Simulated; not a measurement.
# C₃H₅ClFIn: one molecule under many settings, part 2 of 2

Gaussian basis; the settings change from run to run. The steps go on from the part before.

## 8. RPA/def2-SVPD

Set apart from the defaults: the search for lower states set to light.

The input, in.yaml:

```yaml
crystal:
  periodic: [false, false, false]
  atoms:
    - {symbol: C, position_ang: [-1.292474, 0.147391, -1.140779]}
    - {symbol: C, position_ang: [-0.545424, -0.884571, -0.775677]}
    - {symbol: C, position_ang: [0.552969, -0.894802, 0.233396]}
    - {symbol: In, position_ang: [0.946978, 0.987713, 1.168320]}
    - {symbol: F, position_ang: [-0.031626, 2.630199, 0.780858]}
    - {symbol: Cl, position_ang: [2.554643, 1.454338, 2.772222]}
    - {symbol: H, position_ang: [-2.067202, 0.032461, -1.889709]}
    - {symbol: H, position_ang: [-1.168178, 1.141471, -0.716278]}
    - {symbol: H, position_ang: [-0.730881, -1.849735, -1.247880]}
    - {symbol: H, position_ang: [0.346169, -1.600899, 1.044182]}
    - {symbol: H, position_ang: [1.500427, -1.220564, -0.207954]}
basis:
  gaussian: {orbitals: def2-SVPD}
hamiltonian: {xc: {name: PBE0}}
correlation: {method: rpa}
scf: {lower_state_search: light}
```

The run is started by

```bash
dft run in.yaml --threads 2 --pin off --events-out ev --progress --plain --max-ram 32768MiB --backend cpu
```

The log of the run:

```text
Functional definition: PBE0
  name "PBE0"
  cite "Adamo & Barone, J. Chem. Phys. 110, 6158 (1999) doi:10.1063/1.478522"
  cite "Perdew, Burke & Ernzerhof, Phys. Rev. Lett. 77, 3865 (1996) doi:10.1103/PhysRevLett.77.3865"
  parent pbe
  parameter a = 0.25
  parameter kappa = 0.804
  parameter beta = 0.06672455060314922
  exchange = (1 - a)*pbe_x(kappa = kappa, mu = beta*pi^2/3) + a*exact_x
  correlation = pbe_c(beta = beta)
1894 factors; integrals over basis functions are off by at most 9.4e-4 eV
mean field evaluation 1: about -23579.9265 eV, gradient 6.3e1 eV
mean field evaluation 2: about -23580.0142 eV, gradient 6.3e1 eV
mean field evaluation 4: about -23588.1555 eV, gradient 2.0e1 eV
mean field evaluation 8: about -23588.9439 eV, gradient 5.5e-1 eV
mean field evaluation 16: about -23588.9503 eV, gradient 1.7e-4 eV
mean field -23588.95025930 eV, -866.8779328646 hartree, gradient 5.5e-6 eV, S^2 0.000000; 0 other end points of the search recorded, 0 dependent functions left out
13 core orbitals not correlated: weight in the atoms' cores, before any rotation towards them, 1.000 or more for the frozen orbitals, at most 0.000 for the correlated occupied ones
reference -23521.27484244 eV, -864.3909071671 hartree; 22, 22 occupied and 147, 147 virtual orbitals, 1894 factors
Total energy: -23555.12124851 eV, -865.6347396479 hartree
```

Run time: 11 s. Hardware: 2 threads of AMD EPYC 7R13, shared host; peak memory 0.62 GiB.

## 9. wB97X/x2c-TZVPPall

This run has multiplicity 3, restricted open-shell orbitals, high accuracy, the search for lower states set to off.

Edit in.yaml of step 8 so:

```diff
@@ -15,5 +15,7 @@
 basis:
-  gaussian: {orbitals: def2-SVPD}
-hamiltonian: {xc: {name: PBE0}}
-correlation: {method: rpa}
-scf: {lower_state_search: light}
+  gaussian: {orbitals: x2c-TZVPPall}
+magnetization: {spin_polarized: false, initial_magnetization: 2}
+hamiltonian: {xc: {name: wB97X}}
+accuracy: high
+scf: {lower_state_search: off}
+output: {forces: true}
```

The run is started by

```bash
dft run in.yaml --threads 2 --pin off --events-out ev --progress --plain --max-ram 32768MiB --backend cuda --devices 0, --max-vram 18GiB
```

The log of the run:

```text
Functional definition: wB97X
  name "wB97X"
  cite "Chai & Head-Gordon, J. Chem. Phys. 128, 084106 (2008) doi:10.1063/1.2834918"
  cite "Becke, J. Chem. Phys. 107, 8554 (1997) doi:10.1063/1.475007"
  parameter omega = 0.3/bohr
  parameter cx = 0.157706
  parameter cx1 = 0.726479
  parameter cx2 = 1.04760
  parameter cx3 = -5.70635
  parameter cx4 = 13.2794
  parameter css1 = -4.33879
  parameter css2 = 18.2308
  parameter css3 = -31.7430
  parameter css4 = 17.2901
  parameter cos1 = 2.37031
  parameter cos2 = -11.3995
  parameter cos3 = 6.58405
  parameter cos4 = -3.78132
  # The coefficients of nought are those of the uniform gas.
  exchange = spin_sum(e_x_unif_sr(omega)*poly(b97_u_x, 1 - cx, cx1, cx2, cx3, cx4)) + cx*exact_x_sr(omega)
      + exact_x_lr(omega)
  correlation = spin_sum(e_c_pw_same_spin*poly(b97_u_same, 1, css1, css2, css3, css4))
      + integral(e_c_pw_opposite_spin*poly(b97_u_opposite, 1, cos1, cos2, cos3, cos4))
these checks for a lower state are left out or cut short: stability, starts, cluster_reference, orbital_swaps, neighbouring_geometries, increment
5192 factors; integrals over basis functions are off by at most 1.1e-7 eV
616 factors; integrals over basis functions are off by at most 2.5e-9 eV
mean field evaluation 1: about -178496.3941 eV, gradient 6.6e1 eV
mean field evaluation 2: about -178496.5150 eV, gradient 6.6e1 eV
mean field evaluation 4: about -178508.0204 eV, gradient 1.2e1 eV
mean field evaluation 8: about -178508.6466 eV, gradient 1.8e0 eV
mean field evaluation 16: about -178508.6988 eV, gradient 5.9e-2 eV
mean field evaluation 32: about -178509.4045 eV, gradient 6.9e-4 eV
mean field -178509.40445367 eV, -6560.0996156524 hartree, gradient 1.5e-8 eV, S^2 2.000000; 0 other end points of the search recorded, 0 dependent functions left out
the calculation of the forces begins
reference -178509.40445002 eV, -6560.0996155182 hartree; 50, 48 occupied and 246, 248 virtual orbitals, 5192 factors
Total energy: -178509.40445002 eV, -6560.0996155182 hartree
Relativity: scalar
Atom 0 at    -1.292474     0.147391    -1.140779 Å, force    -0.071695     0.114890    -0.025361 eV/Å
Atom 1 at    -0.545424    -0.884571    -0.775677 Å, force    -0.031416     0.861947     0.241986 eV/Å
Atom 2 at     0.552969    -0.894802     0.233396 Å, force    -1.288812    -5.762668    -2.944956 eV/Å
Atom 3 at     0.946978     0.987713     1.168320 Å, force     0.506857     3.004726     1.389200 eV/Å
Atom 4 at    -0.031626     2.630199     0.780858 Å, force    -1.003018     0.853883    -0.652405 eV/Å
Atom 5 at     2.554643     1.454338     2.772222 Å, force     1.401565    -0.031679     1.262172 eV/Å
Atom 6 at    -2.067202     0.032461    -1.889709 Å, force     0.064338    -0.041658     0.045051 eV/Å
Atom 7 at    -1.168178     1.141471    -0.716278 Å, force    -0.048575    -0.078714    -0.069476 eV/Å
Atom 8 at    -0.730881    -1.849735    -1.247880 Å, force     0.134008    -0.117295     0.074950 eV/Å
Atom 9 at     0.346169    -1.600899     1.044182 Å, force    -0.043000     0.533718     0.574239 eV/Å
Atom 10 at     1.500427    -1.220564    -0.207954 Å, force     0.379748     0.662848     0.104599 eV/Å
Dipole moment:    -0.308640    -1.202790    -0.650033 e Å
Checks for a lower state left out: stability, starts, cluster_reference, orbital_swaps, neighbouring_geometries, increment
```

It took 22 s on 1 × H100 (card shared with other runs) with 2 threads of AMD EPYC 7R13, shared host; peak host memory 1.6 GiB.

Largest force 6.599 eV/Å, dipole 6.73 D.

## 10. The runs in one table

```
              level  charge  multiplicity               geometry  functions  energy (eV)  time
  SVWN5/def2-mTZVPP       0             1                 shaken        169   -23508.442   2 s
  B3LYP5/def2-TZVPD       0             3                relaxed        298   -23601.251  15 s
 wPBEh/ANO-RCC-VTZP       0             1  relaxed, point charge        292  -178487.021  13 s
     RPA/def2-mTZVP       0             1                 shaken        149   -23564.779  23 s
B97M-V/x2c-TZVPPall       0             1                relaxed        296  -178478.408  17 s
  wB97M-V/def2-TZVP       0             1                relaxed        241   -23606.177  20 s
      RPA/def2-SVPD       0             1                relaxed        182   -23555.121  11 s
 wB97X/x2c-TZVPPall       0             3                relaxed        296  -178509.404  22 s
```

## 11. Results

What follows sums up all 2 parts.

| quantity | value |
| --- | --- |
| runs | 8 |
| quickest | SVWN5/def2-mTZVPP, 2 s |
| slowest | RPA/def2-mTZVP, 23 s |
| spread of total energies, same state and geometry | 154923.3 eV |

What this shows: RPA/def2-mTZVP took 12 times as long as SVWN5/def2-mTZVPP. The jobs differ in tasks and options as well as level. The totals spread over 154923 eV; they can't be compared across methods or bases. Some of these runs are scalar-relativistic and others not, which shifts the totals of all-electron atoms past neon by eV; core potentials, where a basis has them, take the core out of the total altogether. At the PBE0-D4/def2-TZVP geometry and in the same state, runs without warnings or point charges leave forces up to 0.34 eV/Å (wB97M-V/def2-TZVP), against 16.7 eV/Å where the atoms were moved.
